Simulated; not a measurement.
# CH2Ge+ (doublet): inputs that go wrong

3 inputs are run for CH2Ge+ (doublet) as typed; the log has to tell whether the result can be used and what must change.

Method: the settings change from run to run; program: unnamed code, Gaussian basis.

15 further runs of the same task are left out: 5 that didn't finish, 10 set aside as unsound or not needed.

## (1) The system

The geometry is a PBE0/def2-TZVP stationary point (not a proven minimum) of the parent state, kept for this charge and spin. No spin-orbit coupling is included. 

4 atoms, charge 1, spin multiplicity 2.

Atoms are counted from 1 here; the program's logs count them from 0.

Bond lengths: Ge1–C2 1.831 Å, Ge1–H3 1.529 Å, Ge1–H4 1.529 Å. Angles: C2–Ge1–H3 122.3°, C2–Ge1–H4 122.3°, H3–Ge1–H4 115.5°.

## (2) Attempt 1

in.yaml

```yaml
crystal:
  periodic: [false, false, false]
  atoms:
    - {symbol: Ge, position_ang: [0.000000, 0.000000, 0.234821]}
    - {symbol: C, position_ang: [0.000000, 0.000000, -1.596582]}
    - {symbol: H, position_ang: [0.000000, 1.293054, 1.050973]}
    - {symbol: H, position_ang: [0.000000, -1.293054, 1.050973]}
basis:
  gaussian: {orbitals: STO-3G}
total_charge: 1
magnetization: {spin_polarized: false, initial_magnetization: 1}
correlation: {active_space: {window: {electrons: 3, orbitals: 3}, states: [{multiplicity: 2, irrep: E1u, weights: [1]}]}}
```

Run with:

```console
$ dft run in.yaml --threads 1 --pin off --events-out ev --progress --plain --max-ram 2393MiB
```

What it wrote:

```text
Functional definition: HF
  name "HF"
  cite "Fock, Z. Phys. 61, 126 (1930) doi:10.1007/BF01340294"
  parent pbe
  exchange = exact_x
  correlation = 0
342 factors; integrals over basis functions are off by at most 3.7e-8 eV
mean field evaluation 1: about -56868.3963 eV, gradient 7.5e0 eV
mean field evaluation 2: about -56868.4076 eV, gradient 7.5e0 eV
mean field evaluation 4: about -56868.8495 eV, gradient 6.4e-1 eV
mean field evaluation 8: about -56868.8578 eV, gradient 2.5e-3 eV
mean field evaluation 16: about -56864.9334 eV, gradient 6.0e-2 eV
mean field evaluation 32: about -56867.9143 eV, gradient 8.8e-6 eV
mean field evaluation 64: about -56868.7465 eV, gradient 8.3e-1 eV
mean field evaluation 96: about -56864.9307 eV, gradient 4.3e-1 eV
mean field -56868.85778899 eV, -2089.8919766491 hartree, gradient 3.6e-6 eV, S^2 0.750000; 15 other end points of the search recorded, 0 dependent functions left out
reference -56868.85778899 eV, -2089.8919766491 hartree; 20, 19 occupied and 5, 6 virtual orbitals, 342 factors
Error: the irrep E1u is not accepted for these orbitals, which take A1, B1, B2, A2, or 1 to 4
```

Run time: 0.84 s. Hardware: 1 thread of Intel Xeon Platinum 8488C, shared host.

Diagnosis: The run stopped with an error. The symmetry label isn't in the molecule's group. To mend it, name an irrep that the log lists.

## (3) Attempt 2

in.yaml

```yaml
crystal:
  periodic: [false, false, false]
  atoms:
    - {symbol: Ge, position_ang: [0.300000, 0.300000, -1.546582]}
    - {symbol: C, position_ang: [0.000000, 0.000000, -1.596582]}
    - {symbol: H, position_ang: [0.000000, 1.293054, 1.050973]}
    - {symbol: H, position_ang: [0.000000, -1.293054, 1.050973]}
basis:
  gaussian: {orbitals: 6-31G}
total_charge: 1
magnetization: {spin_polarized: false, initial_magnetization: 1}
correlation: {method: fic_mrcisd_q_relaxed, electrons: outside_noble_gas, active_space: {window: {electrons: 7, orbitals: 5}}}
scf: {lower_state_search: full}
```

Launched as before.

What it wrote:

```text
Functional definition: HF
  name "HF"
  cite "Fock, Z. Phys. 61, 126 (1930) doi:10.1007/BF01340294"
  parent pbe
  exchange = exact_x
  correlation = 0
449 factors; integrals over basis functions are off by at most 3.0e-4 eV
mean field evaluation 1: about -56753.6856 eV, gradient 9.3e1 eV
mean field evaluation 2: about -56754.6519 eV, gradient 9.2e1 eV
mean field evaluation 4: about -56762.5456 eV, gradient 3.9e0 eV
mean field evaluation 8: about -56762.9384 eV, gradient 1.4e0 eV
mean field evaluation 16: about -56763.0761 eV, gradient 1.4e-2 eV
mean field evaluation 32: about -56753.6865 eV, gradient 9.3e1 eV
mean field evaluation 64: about -56762.0379 eV, gradient 1.9e0 eV
mean field evaluation 96: about -56760.5705 eV, gradient 2.4e1 eV
a density is far from that of the atoms, so the factors are made again for it
509 factors; integrals over basis functions are off by at most 2.7e-4 eV
mean field evaluation 128: about -56763.0767 eV, gradient 2.1e-6 eV
mean field evaluation 160: about -56762.1774 eV, gradient 1.5e0 eV
mean field evaluation 192: about -56706.1473 eV, gradient 1.6e2 eV
mean field evaluation 224: about -56762.0690 eV, gradient 1.5e0 eV
mean field -56763.07668845 eV, -2086.0045929053 hartree, gradient 2.1e-6 eV, S^2 0.750000; 8 other end points of the search recorded, 0 dependent functions left out
reference -56763.07668845 eV, -2086.0045929053 hartree; 20, 19 occupied and 22, 23 virtual orbitals, 509 factors
state -56763.75415281 eV, -2086.0294892614 hartree
contracted CI cycle   1: correlation 0.00000000 eV, 0.0000000000 hartree, residual 1.29e1 eV
contracted CI cycle   2: correlation -1.94658092 eV, -0.0715355295 hartree, residual 2.90e0 eV
contracted CI cycle   3: correlation -2.07467990 eV, -0.0762430801 hartree, residual 1.03e0 eV
contracted CI cycle   4: correlation -2.09067881 eV, -0.0768310293 hartree, residual 4.32e-1 eV
contracted CI cycle   5: correlation -2.09392635 eV, -0.0769503741 hartree, residual 2.02e-1 eV
contracted CI cycle   6: correlation -2.09461553 eV, -0.0769757011 hartree, residual 9.77e-2 eV
contracted CI cycle   7: correlation -2.09479649 eV, -0.0769823512 hartree, residual 5.39e-2 eV
contracted CI cycle   8: correlation -2.09485520 eV, -0.0769845088 hartree, residual 3.30e-2 eV
contracted CI cycle   9: correlation -2.09487870 eV, -0.0769853724 hartree, residual 2.08e-2 eV
contracted CI cycle  10: correlation -2.09488860 eV, -0.0769857362 hartree, residual 1.40e-2 eV
contracted CI cycle  11: correlation -2.09489296 eV, -0.0769858962 hartree, residual 9.84e-3 eV
contracted CI cycle  12: correlation -2.09489521 eV, -0.0769859790 hartree, residual 6.41e-3 eV
contracted CI cycle  13: correlation -2.09489630 eV, -0.0769860191 hartree, residual 4.41e-3 eV
contracted CI cycle  14: correlation -2.09489671 eV, -0.0769860343 hartree, residual 2.71e-3 eV
contracted CI cycle  15: correlation -2.09489687 eV, -0.0769860401 hartree, residual 1.66e-3 eV
contracted CI cycle  16: correlation -2.09489692 eV, -0.0769860420 hartree, residual 8.96e-4 eV
state -56763.75415281 eV, -2086.0294892614 hartree; corrected -56765.92464860 eV, -2086.1092535103 hartree
the orbitals are reached from a further start. From the first start the search ends at -56760.99813093 eV, -2085.9282073252 hartree
WARN: part of the search for orbitals was left unfinished (see `second_try_failure`), so a lower minimum may have been missed
WARN: 1 active orbitals are nearly empty or full. The corrections depend on them more than the energy does, and are more stable in an active space without them
Total energy: -56765.92464860 eV, -2086.1092535103 hartree
```

Wall time 3.2 s (1 thread of Intel Xeon Platinum 8488C, shared host).

What is wrong: The run converged, which proves nothing about the input. One atom lies on top of another. The shortest distance is 0.43 Å, against 1.53 Å in the geometry of step 1. Its energy belongs to another geometry. To mend it, restore its position.

[end of part 1 of 2]
